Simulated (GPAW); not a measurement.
The system is Ga3Se.

```
CELL_PARAMETERS angstrom
4.43246 0.00000 0.00000
0.00000 4.43246 0.00000
0.00000 0.00000 4.43246
ATOMIC_POSITIONS crystal
Se 0.00000 0.00000 0.00000
Ga 0.50000 0.50000 0.00000
Ga 0.50000 0.00000 0.50000
Ga 0.00000 0.50000 0.50000
```

The cell comes from a database or a generator and needn't be the stable form of this composition.

| Item | Value |
| --- | --- |
| Program | GPAW 26.7.0 |
| Task | relaxation of cell and atoms |
| Functional | PBEsol |
| Dispersion | D3 |
| Potentials or basis | PAW data sets generated in the run's folder for this functional |
| Cutoff | 600 eV |
| Basis | pw |
| k mesh | 6 × 6 × 6 |
| Occupations | fermi-dirac, width 0.05 eV |
| Spin | no spin polarisation |

At the start: pressure -4.8 GPa; volume 21.77 Å³/atom.

**Question.** Where does the relaxation end?

**Answer.** Over 5 steps the energy falls by 39.9 meV/atom and the volume is 19.39 Å³/atom (-10.9 %); space group Pm-3m (No. 221, to 0.05 Å).

Step by step:
| step | energy change (eV) | largest force (eV/Å) | pressure (GPa) | volume (Å³) |
| --- | --- | --- | --- | --- |
| 1 | 0.0000 | 0.0000 | -4.81 | 87.08 |
| 2 | -0.0180 | 0.0000 | -4.60 | 86.48 |
| 3 | -0.1511 | 0.0000 | 1.39 | 75.73 |
| 4 | -0.1594 | 0.0000 | -0.20 | 77.86 |
| 5 | -0.1595 | 0.0000 | -0.01 | 77.58 |

Final structure:
```xyz
4
Lattice="4.2649 0.0000 0.0000 0.0000 4.2649 0.0000 0.0000 0.0000 4.2649" Properties=species:S:1:pos:R:3 pbc="T T T"
Se    0.0000    0.0000    0.0000
Ga    2.1324    2.1324    0.0000
Ga    2.1324    0.0000    2.1324
Ga    0.0000    2.1324    2.1324
```

Caveat: the real-space grid changes only in steps as the cell moves; pairwise dispersion overbinds metals, which lowers pressure and volume.

Cost: the PBEsol+D3 cell relaxation behind this (4 atoms in its input) took 85 s (wall time) on one thread of Arm Neoverse V1. The host was shared with other jobs.
